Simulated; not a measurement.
# Nb2O5: one candidate structure

Aim: relax Nb2O5 from this start, structure listed in a database for this formula (C2/m, No. 12), and see where it ends.

Computed with an electronic-structure code (DFT PBE, scalar-relativistic, plane waves, PAW, unless a step's input says otherwise).

## (1) The system as given

Symmetry: C2/m, No. 12, monoclinic system. The conventional cell has a = 13.007 Å, b = 3.859 Å, c = 4.019 Å, α = 90.00°, β = 90.84°, γ = 90.00°. Nb (site symmetry m) has 6 O at 1.80 to 2.22 Å as nearest neighbours. O (site symmetry m) is surrounded by 2 Nb at 1.80 to 2.22 Å. Around O (site symmetry 2/m) lie 2 Nb at 1.92 Å. O (site symmetry m) has 3 Nb at 2.01 to 2.21 Å as nearest neighbours.

Coordinates:

```cif
data_structure
_symmetry_space_group_name_H-M 'C2/m'
_symmetry_Int_Tables_number 12
_cell_length_a 13.0075
_cell_length_b 3.8588
_cell_length_c 4.0186
_cell_angle_alpha 90.000
_cell_angle_beta 90.839
_cell_angle_gamma 90.000
_cell_volume 201.69
loop_
_atom_site_label
_atom_site_type_symbol
_atom_site_symmetry_multiplicity
_atom_site_Wyckoff_symbol
_atom_site_fract_x
_atom_site_fract_y
_atom_site_fract_z
_atom_site_occupancy
Nb1 Nb 4 i 0.35348 0.50000 0.93194 1
O1 O 4 i 0.35096 0.50000 0.48437 1
O2 O 2 a 0.00000 0.00000 0.00000 1
O3 O 4 i 0.18510 0.50000 0.00543 1
```

## (2) Quick check of gap, pressure and forces

Input file input.yaml:

```yaml
crystal:
  lattice:
    - [6.50374274, -1.9294121456, 0.0]
    - [6.50374274, 1.9294121456, 0.0]
    - [-0.0588419204, 0.0, 4.0181868313]
  atoms:
    - { symbol: Nb, position: [0.85347898, 0.85347898, 0.93193928] }
    - { symbol: Nb, position: [0.14652102, 0.14652102, 0.06806072] }
    - { symbol: O, position: [0.850962, 0.850962, 0.48437345] }
    - { symbol: O, position: [0.149038, 0.149038, 0.51562655] }
    - { symbol: O, position: [0.0, 0.0, 0.0] }
    - { symbol: O, position: [0.68510162, 0.68510162, 0.00543203] }
    - { symbol: O, position: [0.31489838, 0.31489838, 0.99456797] }
basis:
  ecutwfc: 420
kpoints:
  mp_grid: { grid: [6, 6, 4] }
hamiltonian:
  xc: pbe
scf:
  occupations: { method: gaussian, width: 0.1 }
  lower_state_search: "off"
output:
  forces: true
  stress: true
  eigenvalues: true
```

Run with:

```sh
> dft run input.yaml --threads 1 --pin off --max-ram 2560MiB --backend cpu --events-out ev --progress --plain --runs-dir out
```

Log, cut to the lines that bear on the results:

```text
Warning: RAYON_NUM_THREADS=1 ignored (pool sized by the plan → 1); use --threads N
[...]
Pseudopotentials: kind: paw
Pseudopotential: Nb, paw, valence charge 13, recommended cutoff 420 eV (normal), Nb.paw
Pseudopotential: O, paw, valence charge 6, recommended cutoff 420 eV (normal), O.paw
Functional definition: PBE
[...]
Crystal: 7 atoms, lattice volume = 100.844 Å³
Basis set: ecut = 420 eV, 1981 PW (Γ), exchange–correlation on 96×96×54 points (8 copies of the dense FFT grid, shifted against one another)
Bands: 35, of which v1, the nominal top of the filled ones, is band 28 counted from 1 (27 counted from 0)
Symmetry: 4 space group operations
Space group: C2/m (ITA 12), of the structure as read, at distance tolerance 4.7e-5 Å
[...]
SCF converged after 8 iterations
Free energy (F): -11948.008213 eV
[...]
E sigma→0 (E₀):  -11948.008213 eV
Fermi energy:    7.115453 eV
[...]
--- Forces (eV/Å), atoms counted from 1 ---
  atom   1  Nb     0.09504823     0.00000000    -0.35383419
  atom   2  Nb    -0.09504823     0.00000000     0.35383419
  atom   3  O      0.04781323     0.00000000     0.54964407
  atom   4  O     -0.04781323     0.00000000    -0.54964407
  atom   5  O      0.00000000     0.00000000     0.00000000
  atom   6  O     -0.07339989     0.00000000     0.04357473
  atom   7  O      0.07339989     0.00000000    -0.04357473
[...]
--- Stress (GPa, compression-positive) ---
       -1.753343       0.000000       0.010682
        0.000000      -1.566889       0.000000
        0.010681       0.000000      -2.982377
  P = ⅓ Tr σ = -2.1009 GPa (-21.009 kbar)
--- Band table (eV; the first three rows and the last of 47) ---
[...]
```

Run time: 8.4 s. Hardware: 1 thread of Intel Xeon Platinum 8375C at 2.90GHz (Ice Lake), shared host; peak memory 0.47 GiB.

The probe gives pressure -2.1 GPa, largest force 0.55 eV/Å, gap on this mesh 2.20 eV. With stress or forces this large, a rough relaxation on a coarse mesh goes ahead of the careful one.

## (3) Coarse relaxation

input.yaml: that of step 2 with these lines changed.

```diff
@@ -26 +26,6 @@
   eigenvalues: true
+relax:
+  adjacent_minimum: "off"
+  f_tol: 0.04
+  max_steps: 70
+  cell: { stress_tol: 0.4 }
```

Run with:

```sh
> dft run input.yaml --threads 1 --pin off --max-ram 2560MiB --backend cpu --events-out ev --progress --plain --runs-dir out
```

Log:

```text
Warning: RAYON_NUM_THREADS=1 ignored (pool sized by the plan → 1); use --threads N
Engine: dft, x86_64-unknown-linux-gnu
Pseudopotentials: kind: paw
Pseudopotential: Nb, paw, valence charge 13, recommended cutoff 420 eV (normal), Nb.paw
Pseudopotential: O, paw, valence charge 6, recommended cutoff 420 eV (normal), O.paw
Functional definition: PBE
  parameter kappa = 0.804
  parameter beta = 0.06672455060314922
  exchange = pbe_x(kappa = kappa, mu = beta*pi^2/3)
  correlation = pbe_c(beta = beta)
Crystal: 7 atoms, lattice volume = 100.844 Å³
Basis set: ecut = 420 eV, 1981 PW (Γ), exchange–correlation on 96×96×54 points (8 copies of the dense FFT grid, shifted against one another)
Bands: 35, of which v1, the nominal top of the filled ones, is band 28 counted from 1 (27 counted from 0)
Symmetry: 4 space group operations
Space group: C2/m (ITA 12), of the structure as read, at distance tolerance 4.7e-5 Å
k-points: 47 of 144
Non-local potential: Nb, projectors of the file, l = 0: 3, l = 1: 2, l = 2: 2, l = 3: 1
Non-local potential: O, projectors of the file, l = 0: 2, l = 1: 2, l = 2: 1
PAW form: soft (Blöchl's): semilocal exchange-correlation on the pseudo side does not see the compensation charge
PAW one-centre angular grid: Nb, 590 points (default); XC on 64 Gauss nodes
PAW one-centre angular grid: O, 110 points (default); XC on 64 Gauss nodes
Initial density: superposition of atomic densities (neutral atoms: chi_scale 0, normalization atom), corrected by the library's trained network
Initial wavefunctions: pseudopotential atomic-orbital guess
Functional: x = pbe(κ = 0.804, μ = 0.2195149727645171), c = pbe(β = 0.06672455060314922)
SCF iter   1: F=—  HF=-11948.007130 eV  |F-HF|=—  |Δ(HF+E_count)|=         —  Δρ=3.92e-3  dr2=1.09e-2  ethr=1.77e-3  ⟨swp⟩=6.1  Hψ=6593  notcnv=0
preconditioner: auto → Resta (q_TF=auto, 2.474 Å⁻¹)  ε∞=6.0  [insulator: Δε(μ)=2.171 eV  Ē_g=10.471 eV  σ=0.100 eV  W_gap=1.00  n_scr=28 (ndim 8)  ℏωp=23.4 eV  f_vac=0.167  D(μ)=0.00/eV (n_scr^D=0)  ε∞_Penn≈6.0]
SCF iter   2: F=—  HF=-11948.007780 eV  |F-HF|=—  |Δ(HF+E_count)|=   6.50e-4  Δρ=1.95e-3  dr2=2.17e-3  ethr=1.94e-5  ⟨swp⟩=2.0  Hψ=2837  notcnv=0
SCF iter   3: F=—  HF=-11948.008098 eV  |F-HF|=—  |Δ(HF+E_count)|=   3.18e-4  Δρ=9.83e-4  dr2=5.10e-4  ethr=3.87e-6  ⟨swp⟩=2.0  Hψ=2292  notcnv=0
SCF iter   4: F=—  HF=-11948.008403 eV  |F-HF|=—  |Δ(HF+E_count)|=   3.05e-4  Δρ=4.52e-4  dr2=1.49e-4  ethr=9.10e-7  ⟨swp⟩=2.7  Hψ=2434  notcnv=0
SCF iter   5: F=—  HF=-11948.008470 eV  |F-HF|=—  |Δ(HF+E_count)|=   6.67e-5  Δρ=1.39e-4  dr2=1.51e-5  ethr=2.66e-7  ⟨swp⟩=2.1  Hψ=2374  notcnv=0
SCF iter   6: F=—  HF=-11948.008211 eV  |F-HF|=—  |Δ(HF+E_count)|=   2.59e-4  Δρ=3.59e-5  dr2=1.35e-6  ethr=2.69e-8  ⟨swp⟩=2.0  Hψ=2730  notcnv=0
SCF iter   7: F=—  HF=-11948.008213 eV  |F-HF|=—  |Δ(HF+E_count)|=   1.88e-6  Δρ=2.24e-5  dr2=4.37e-7  ethr=2.41e-9  ⟨swp⟩=2.0  Hψ=2517  notcnv=0
SCF iter   8: F=-11948.008213 eV  HF=-11948.008213 eV  |F-HF|=2.40e-8  |Δ(HF+E_count)|=   5.89e-8  Δρ=7.01e-6  dr2=4.76e-8  ethr=1.79e-10  ⟨swp⟩=7.0  Hψ=6919  notcnv=0
SCF 1 converged in 8 iterations: F = -11948.008213 eV  dr2 = 4.76e-8
relax step   1: F+E_penalty+E_count = -11948.00821301 eV  Δ(F+E_penalty+E_count) = +0.000e0 eV  max|allowed force component| = 5.496e-1 eV/Å  Δτ_max = 0.0000 Å  P = -2.101 GPa  Ω = 100.844 Å³  (8 SCF iters, dr2 threshold 1.00e-7 eV, accepted)
Crystal: 7 atoms, lattice volume = 100.170 Å³
Basis set: ecut = 420 eV, 1971 PW (Γ), exchange–correlation on 96×96×54 points (8 copies of the dense FFT grid, shifted against one another)
Initial density: handed on by an earlier stage of this run
Initial wavefunctions: those handed on with the density
iter 1 solved again at ethr=2.03e-5 eV; its pass at ethr=3.10e-3 eV (dr2=1.14e-2 eV) is discarded
SCF iter   1: F=—  HF=-11948.026769 eV  |F-HF|=—  |Δ(HF+E_count)|=         —  Δρ=4.31e-3  dr2=1.06e-2  ethr=2.03e-5  ⟨swp⟩=2.7  Hψ=8382  notcnv=0
preconditioner: auto → Resta (q_TF=auto, 2.476 Å⁻¹)  ε∞=5.9  [insulator: Δε(μ)=2.251 eV  Ē_g=10.564 eV  σ=0.100 eV  W_gap=1.00  n_scr=26 (ndim 8)  ℏωp=23.5 eV  f_vac=0.165  D(μ)=0.00/eV (n_scr^D=0)  ε∞_Penn≈5.9]
SCF iter   2: F=—  HF=-11948.025404 eV  |F-HF|=—  |Δ(HF+E_count)|=   1.36e-3  Δρ=2.22e-3  dr2=2.65e-3  ethr=1.90e-5  ⟨swp⟩=2.2  Hψ=2283  notcnv=0
SCF iter   3: F=—  HF=-11948.025135 eV  |F-HF|=—  |Δ(HF+E_count)|=   2.70e-4  Δρ=1.17e-3  dr2=9.19e-4  ethr=4.73e-6  ⟨swp⟩=2.0  Hψ=2447  notcnv=0
SCF iter   4: F=—  HF=-11948.025046 eV  |F-HF|=—  |Δ(HF+E_count)|=   8.82e-5  Δρ=2.00e-4  dr2=4.37e-5  ethr=1.64e-6  ⟨swp⟩=3.0  Hψ=2925  notcnv=0
SCF iter   5: F=—  HF=-11948.024554 eV  |F-HF|=—  |Δ(HF+E_count)|=   4.92e-4  Δρ=1.42e-4  dr2=1.75e-5  ethr=7.80e-8  ⟨swp⟩=2.0  Hψ=2574  notcnv=0
SCF iter   6: F=—  HF=-11948.024555 eV  |F-HF|=—  |Δ(HF+E_count)|=   7.66e-7  Δρ=4.32e-5  dr2=2.16e-6  ethr=3.12e-8  ⟨swp⟩=2.4  Hψ=2203  notcnv=0
SCF iter   7: F=—  HF=-11948.024556 eV  |F-HF|=—  |Δ(HF+E_count)|=   1.27e-6  Δρ=2.98e-5  dr2=9.36e-7  ethr=1.25e-9  ⟨swp⟩=6.1  Hψ=6626  notcnv=0
SCF iter   8: F=-11948.024556 eV  HF=-11948.024556 eV  |F-HF|=4.81e-8  |Δ(HF+E_count)|=   5.14e-8  Δρ=5.62e-6  dr2=4.49e-8  ethr=1.25e-9  ⟨swp⟩=4.7  Hψ=5634  notcnv=0
SCF 2 converged in 8 iterations: F = -11948.024556 eV  dr2 = 4.49e-8
relax step   2: F+E_penalty+E_count = -11948.02455618 eV  Δ(F+E_penalty+E_count) = -1.634e-2 eV  max|allowed force component| = 1.752e-1 eV/Å  Δτ_max = 0.0296 Å  P = +0.006 GPa  Ω = 100.170 Å³  energy of the carried Pulay correction = +2.457e-3 eV  (8 SCF iters, dr2 threshold 7.00e-7 eV, accepted)
Crystal: 7 atoms, lattice volume = 100.260 Å³
Basis set: ecut = 420 eV, 1975 PW (Γ), exchange–correlation on 96×96×54 points (8 copies of the dense FFT grid, shifted against one another)
iter 1 solved again at ethr=5.66e-7 eV; its pass at ethr=3.10e-3 eV (dr2=3.17e-4 eV) is discarded
SCF iter   1: F=—  HF=-11948.026122 eV  |F-HF|=—  |Δ(HF+E_count)|=         —  Δρ=5.94e-4  dr2=3.37e-4  ethr=5.66e-7  ⟨swp⟩=2.0  Hψ=8077  notcnv=0
preconditioner: auto → Resta (q_TF=auto, 2.476 Å⁻¹)  ε∞=5.9  [insulator: Δε(μ)=2.282 eV  Ē_g=10.577 eV  σ=0.100 eV  W_gap=1.00  n_scr=26 (ndim 8)  ℏωp=23.5 eV  f_vac=0.167  D(μ)=0.00/eV (n_scr^D=0)  ε∞_Penn≈5.9]
SCF iter   2: F=—  HF=-11948.025577 eV  |F-HF|=—  |Δ(HF+E_count)|=   5.45e-4  Δρ=3.28e-4  dr2=5.85e-5  ethr=5.66e-7  ⟨swp⟩=2.0  Hψ=2442  notcnv=0
SCF iter   3: F=—  HF=-11948.025568 eV  |F-HF|=—  |Δ(HF+E_count)|=   8.29e-6  Δρ=1.46e-4  dr2=1.58e-5  ethr=1.04e-7  ⟨swp⟩=2.0  Hψ=2448  notcnv=0
SCF iter   4: F=—  HF=-11948.025567 eV  |F-HF|=—  |Δ(HF+E_count)|=   1.52e-6  Δρ=5.93e-5  dr2=2.38e-6  ethr=2.83e-8  ⟨swp⟩=1.9  Hψ=2113  notcnv=0
SCF iter   5: F=-11948.025567 eV  HF=-11948.025567 eV  |F-HF|=1.90e-7  |Δ(HF+E_count)|=   1.22e-7  Δρ=1.67e-5  dr2=3.59e-7  ethr=1.25e-9  ⟨swp⟩=5.4  Hψ=6506  notcnv=0
SCF 3 converged in 5 iterations: F = -11948.025567 eV  dr2 = 3.59e-7
relax step   3: F+E_penalty+E_count = -11948.02556661 eV  Δ(F+E_penalty+E_count) = -1.010e-3 eV  max|allowed force component| = 1.116e-1 eV/Å  Δτ_max = 0.0032 Å  P = +0.044 GPa  Ω = 100.260 Å³  energy of the carried Pulay correction = +2.130e-3 eV  (5 SCF iters, dr2 threshold 7.00e-7 eV, accepted)
Crystal: 7 atoms, lattice volume = 100.449 Å³
Basis set: ecut = 420 eV, 1977 PW (Γ), exchange–correlation on 96×96×54 points (8 copies of the dense FFT grid, shifted against one another)
iter 1 solved again at ethr=2.97e-6 eV; its pass at ethr=3.10e-3 eV (dr2=1.66e-3 eV) is discarded
SCF iter   1: F=—  HF=-11948.027086 eV  |F-HF|=—  |Δ(HF+E_count)|=         —  Δρ=1.38e-3  dr2=1.70e-3  ethr=2.97e-6  ⟨swp⟩=2.0  Hψ=8237  notcnv=0
preconditioner: auto → Resta (q_TF=auto, 2.475 Å⁻¹)  ε∞=5.9  [insulator: Δε(μ)=2.327 eV  Ē_g=10.587 eV  σ=0.100 eV  W_gap=1.00  n_scr=28 (ndim 8)  ℏωp=23.4 eV  f_vac=0.167  D(μ)=0.00/eV (n_scr^D=0)  ε∞_Penn≈5.9]
SCF iter   2: F=—  HF=-11948.026863 eV  |F-HF|=—  |Δ(HF+E_count)|=   2.23e-4  Δρ=8.23e-4  dr2=3.31e-4  ethr=2.97e-6  ⟨swp⟩=2.0  Hψ=2447  notcnv=0
SCF iter   3: F=—  HF=-11948.026371 eV  |F-HF|=—  |Δ(HF+E_count)|=   4.93e-4  Δρ=3.72e-4  dr2=7.59e-5  ethr=5.90e-7  ⟨swp⟩=2.0  Hψ=2447  notcnv=0
SCF iter   4: F=—  HF=-11948.026371 eV  |F-HF|=—  |Δ(HF+E_count)|=   8.22e-7  Δρ=1.48e-4  dr2=1.27e-5  ethr=1.35e-7  ⟨swp⟩=1.2  Hψ=1680  notcnv=0
SCF iter   5: F=—  HF=-11948.026372 eV  |F-HF|=—  |Δ(HF+E_count)|=   8.13e-7  Δρ=3.88e-5  dr2=1.49e-6  ethr=2.27e-8  ⟨swp⟩=2.7  Hψ=2902  notcnv=0
SCF iter   6: F=-11948.026372 eV  HF=-11948.026372 eV  |F-HF|=3.76e-8  |Δ(HF+E_count)|=   6.68e-8  Δρ=9.02e-6  dr2=1.26e-7  ethr=1.25e-9  ⟨swp⟩=5.0  Hψ=6433  notcnv=0
SCF 4 converged in 6 iterations: F = -11948.026372 eV  dr2 = 1.26e-7
relax step   4: F+E_penalty+E_count = -11948.02637213 eV  Δ(F+E_penalty+E_count) = -8.055e-4 eV  max|allowed force component| = 1.735e-2 eV/Å  Δτ_max = 0.0094 Å  P = +0.069 GPa  Ω = 100.449 Å³  energy of the carried Pulay correction = +1.438e-3 eV  (6 SCF iters, dr2 threshold 7.00e-7 eV, accepted)
Initial wavefunctions: pseudopotential atomic-orbital guess (no wavefunctions were taken with the density)
iter 1 solved again at ethr=4.22e-8 eV; its pass at ethr=3.10e-3 eV (dr2=2.36e-5 eV) is discarded
SCF iter   1: F=—  HF=-11948.025490 eV  |F-HF|=—  |Δ(HF+E_count)|=         —  Δρ=4.62e-5  dr2=3.88e-7  ethr=4.22e-8  ⟨swp⟩=4.0  Hψ=11812  notcnv=0
preconditioner: auto → Resta (q_TF=auto, 2.475 Å⁻¹)  ε∞=5.9  [insulator: Δε(μ)=2.342 eV  Ē_g=10.597 eV  σ=0.100 eV  W_gap=1.00  n_scr=28 (ndim 8)  ℏωp=23.4 eV  f_vac=0.167  D(μ)=0.00/eV (n_scr^D=0)  ε∞_Penn≈5.9]
SCF iter   2: F=—  HF=-11948.025038 eV  |F-HF|=—  |Δ(HF+E_count)|=   4.52e-4  Δρ=2.37e-5  dr2=1.52e-7  ethr=6.94e-10  ⟨swp⟩=3.0  Hψ=3131  notcnv=0
SCF iter   3: F=—  HF=-11948.025040 eV  |F-HF|=—  |Δ(HF+E_count)|=   1.76e-6  Δρ=1.02e-5  dr2=5.37e-8  ethr=2.71e-10  ⟨swp⟩=2.0  Hψ=2395  notcnv=0
SCF iter   4: F=—  HF=-11948.025040 eV  |F-HF|=—  |Δ(HF+E_count)|=   2.15e-7  Δρ=3.85e-6  dr2=2.03e-8  ethr=9.60e-11  ⟨swp⟩=2.0  Hψ=2447  notcnv=0
SCF iter   5: F=-11948.025040 eV  HF=-11948.025040 eV  |F-HF|=6.21e-9  |Δ(HF+E_count)|=   3.94e-9  Δρ=2.16e-6  dr2=4.00e-9  ethr=8.00e-12  ⟨swp⟩=3.1  Hψ=6003  notcnv=0
SCF 5 converged in 5 iterations: F = -11948.025040 eV  dr2 = 4.00e-9
relax step   5: F+E_penalty+E_count = -11948.02504029 eV  Δ(F+E_penalty+E_count) = +1.332e-3 eV  max|allowed force component| = 1.729e-2 eV/Å  Δτ_max = 0.0000 Å  P = +0.042 GPa  Ω = 100.449 Å³  stress off target by 1.84e-1 GPa  SCF on the basis re-selected at this cell (its energy is not comparable with the rows above)  (5 SCF iters)
basis re-selected at this cell: Δ(F+E_penalty+E_count) = +1.332e-3 eV, ΔP = -0.026 GPa vs the last step (what re-selecting the basis moved, of the pressure what is left beyond the Pulay correction that the steps carried, after the strain that the cell walked since its last selection, with what the two solves' SCF thresholds leave and, on support functions, any second-order correction that the steps lacked; it is no measure of the basis error at this ecutwfc). This SCF's stress stands 1.84e-1 GPa from its target on what of the cell is left free (relax.cell.stress_tol is 4.00e-1 GPa) and its largest allowed force component is 1.73e-2 eV/Å (relax.f_tol is 4.00e-2 eV/Å): within both
SCF converged after 5 iterations
Free energy (F): -11948.025040 eV
Harris-Foulkes:  -11948.025040 eV  (|F-HF|=6.21e-9)
Internal energy: -11948.025040 eV  (E = F + TS)
E sigma→0 (E₀):  -11948.025040 eV
Fermi energy:    7.192511 eV
--- Per-component energies (eV) ---
  E_band       = -496.807947
  E_kinetic    = 1659.394648
  E_local      = -4760.801114  (includes V_loc(G=0)·N_el)
  E_nonlocal   = 469.385392
  E_hartree    = 1709.251949
  E_xc         = -718.272534
  E_vxc        = -893.844569  (∫ρ·V_xc dr)
  E_paw        = -6933.755720  (= ΣΔE_a)
  E_vpaw       = -389.458107  (= ΣTr[D̂ρ^β])
  E_aug_tail   = 0.012222  (compensation charges beyond the density's cutoff)
  E_ewald      = -3373.239883
  E_smearing   = -0.000000  (= −TS)
  E_closure    = 0.000000  (closes the sum)
  Σ components = -11948.025040   (vs F -11948.025040, Δ=0.00e0)
--- Forces (eV/Å), atoms counted from 1 ---
  atom   1  Nb    -0.01728731    -0.00000000    -0.01687379
  atom   2  Nb     0.01728731     0.00000000     0.01687379
  atom   3  O      0.00401185     0.00000000    -0.00601335
  atom   4  O     -0.00401185    -0.00000000     0.00601335
  atom   5  O      0.00000000     0.00000000     0.00000000
  atom   6  O      0.01243117     0.00000000    -0.01350326
  atom   7  O     -0.01243117    -0.00000000     0.01350326
  max |Σ_I F_I| component: 5.20e-18 eV/Å
--- Stress (GPa, compression-positive) ---
       -0.138492       0.000000       0.017562
        0.000000       0.083152       0.000000
        0.017561       0.000000       0.182640
  P = ⅓ Tr σ = 0.0424 GPa (0.424 kbar)
--- Band table (eV; the first three rows and the last of 47) ---
  k-point 0: bands = ["-48.7132", "-48.6926", "-25.0736", "-24.9172", "-24.9052", "-24.8308", "-24.7659", "-24.7656", "-11.6430", "-11.0625", "-10.4155", "-10.3266", "-10.2755", "1.5644", "1.6360", "1.7009", "3.2598", "3.2700", "3.7754", "4.0229", "4.1108", "4.3369", "4.5832", "4.6157", "4.8107", "4.9739", "5.1219", "5.2703", "8.5870", "8.9640", "9.2200", "10.4353", "10.6245", "11.2604", "11.5141"]
  k-point 1: bands = ["-48.7123", "-48.6918", "-25.0713", "-24.9745", "-24.9597", "-24.8286", "-24.7648", "-24.7641", "-11.5979", "-11.0482", "-10.3960", "-9.9084", "-9.8045", "1.4652", "1.6051", "1.6278", "2.3096", "2.5600", "3.0160", "3.2394", "3.7060", "4.0295", "4.2636", "4.3779", "4.5682", "4.8218", "4.8366", "5.4543", "9.2387", "9.8388", "10.1141", "10.9011", "10.9226", "11.3066", "12.2482"]
  k-point 2: bands = ["-48.7114", "-48.6909", "-25.0698", "-25.0308", "-25.0125", "-24.8265", "-24.7636", "-24.7622", "-11.5658", "-11.0375", "-10.3886", "-9.3994", "-9.2669", "0.8787", "1.2854", "1.5690", "1.6448", "1.6587", "2.1899", "3.0868", "3.4686", "3.9396", "3.9608", "4.0545", "4.3353", "4.7724", "4.9005", "5.8443", "9.6331", "10.6031", "10.9465", "11.4174", "11.4791", "11.5875", "12.7486"]
  k-point 46: bands = ["-48.7094", "-48.6929", "-25.0368", "-25.0273", "-24.9443", "-24.8734", "-24.8305", "-24.7581", "-11.4330", "-11.0700", "-10.4816", "-9.3847", "-9.2820", "0.7035", "1.0881", "1.2159", "1.4286", "2.2593", "2.5939", "3.1094", "3.5347", "3.6426", "3.7888", "4.4356", "4.5550", "4.6490", "5.0282", "5.8917", "9.4104", "10.6288", "10.7882", "11.1995", "11.3154", "11.7064", "11.7402"]
--- Relaxed structure (4 steps of the walk, 4 accepted, 1 SCFs on fresh bases) ---
  F+E_penalty+E_count = -11948.02504029 eV   max|allowed force component| = 1.729e-2 eV/Å   (the final SCF, on the basis selected at the relaxed cell)
  cell:  # Å, volume = 100.4490 Å³
    - [6.496207002169836, -1.920899618878469, 0.009785033106970053]
    - [6.496207002169836, 1.920899618878469, 0.009785033106970053]
    - [-0.052728285520921216, 0.0, 4.024782869961676]
  atoms:
    - { symbol: Nb, position: [0.8540068879259376, 0.8540068879259376, 0.9335910592189376] }
    - { symbol: Nb, position: [0.14599311207406207, 0.14599311207406207, 0.0664089407810623] }
    - { symbol: O, position: [0.8521069131340957, 0.8521069131340957, 0.49178888567907886] }
    - { symbol: O, position: [0.14789308686590416, 0.14789308686590416, 0.5082111143209208] }
    - { symbol: O, position: [7.779737758309895e-21, 7.779737758309895e-21, -2.5440523438738733e-19] }
    - { symbol: O, position: [0.6845714325690874, 0.6845714325690874, 0.0037201597494101583] }
    - { symbol: O, position: [0.3154285674309125, 0.3154285674309125, 0.9962798402505895] }
```

It took 44 s on 1 thread of Intel Xeon Platinum 8375C at 2.90GHz (Ice Lake), shared host; peak memory 0.51 GiB.

The steps of the relaxation:

| step | E - E(step 1) (eV/cell) | largest force component (eV/Å) | pressure (GPa) | volume (Å³) |
| --- | --- | --- | --- | --- |
| 1 | 0.0000 | 0.5496 | -2.10 | 100.84 |
| 2 | -0.0163 | 0.1752 | 0.01 | 100.17 |
| 3 | -0.0174 | 0.1116 | 0.04 | 100.26 |
| 4 | -0.0182 | 0.0174 | 0.07 | 100.45 |
| 5 | -0.0168 | 0.0173 | 0.04 | 100.45 |

Step 1 is the start. Step 5 repeats the geometry before it on a plane-wave basis chosen anew for that cell, so its energy need not be comparable with the rows above.

Lengths and angles in the start's conventional setting:

|  | before | after | change |
| --- | --- | --- | --- |
| a (Å) | 13.007 | 12.992 | -0.1 % |
| b (Å) | 3.859 | 3.842 | -0.4 % |
| c (Å) | 4.019 | 4.025 | +0.2 % |
| β (°) | 90.84 | 90.66 | -0.2 % |
| volume (Å³/atom) | 14.41 | 14.35 | -0.4 % |
| shortest distance (Å) | 1.798 | 1.778 | -1.1 % |
| space group (0.01 Å) | C2/m | C2/m | same |

Forces and stress were held to the start's 4 operations: a distortion of lower symmetry was not tested.

[end of part 1 of 3]
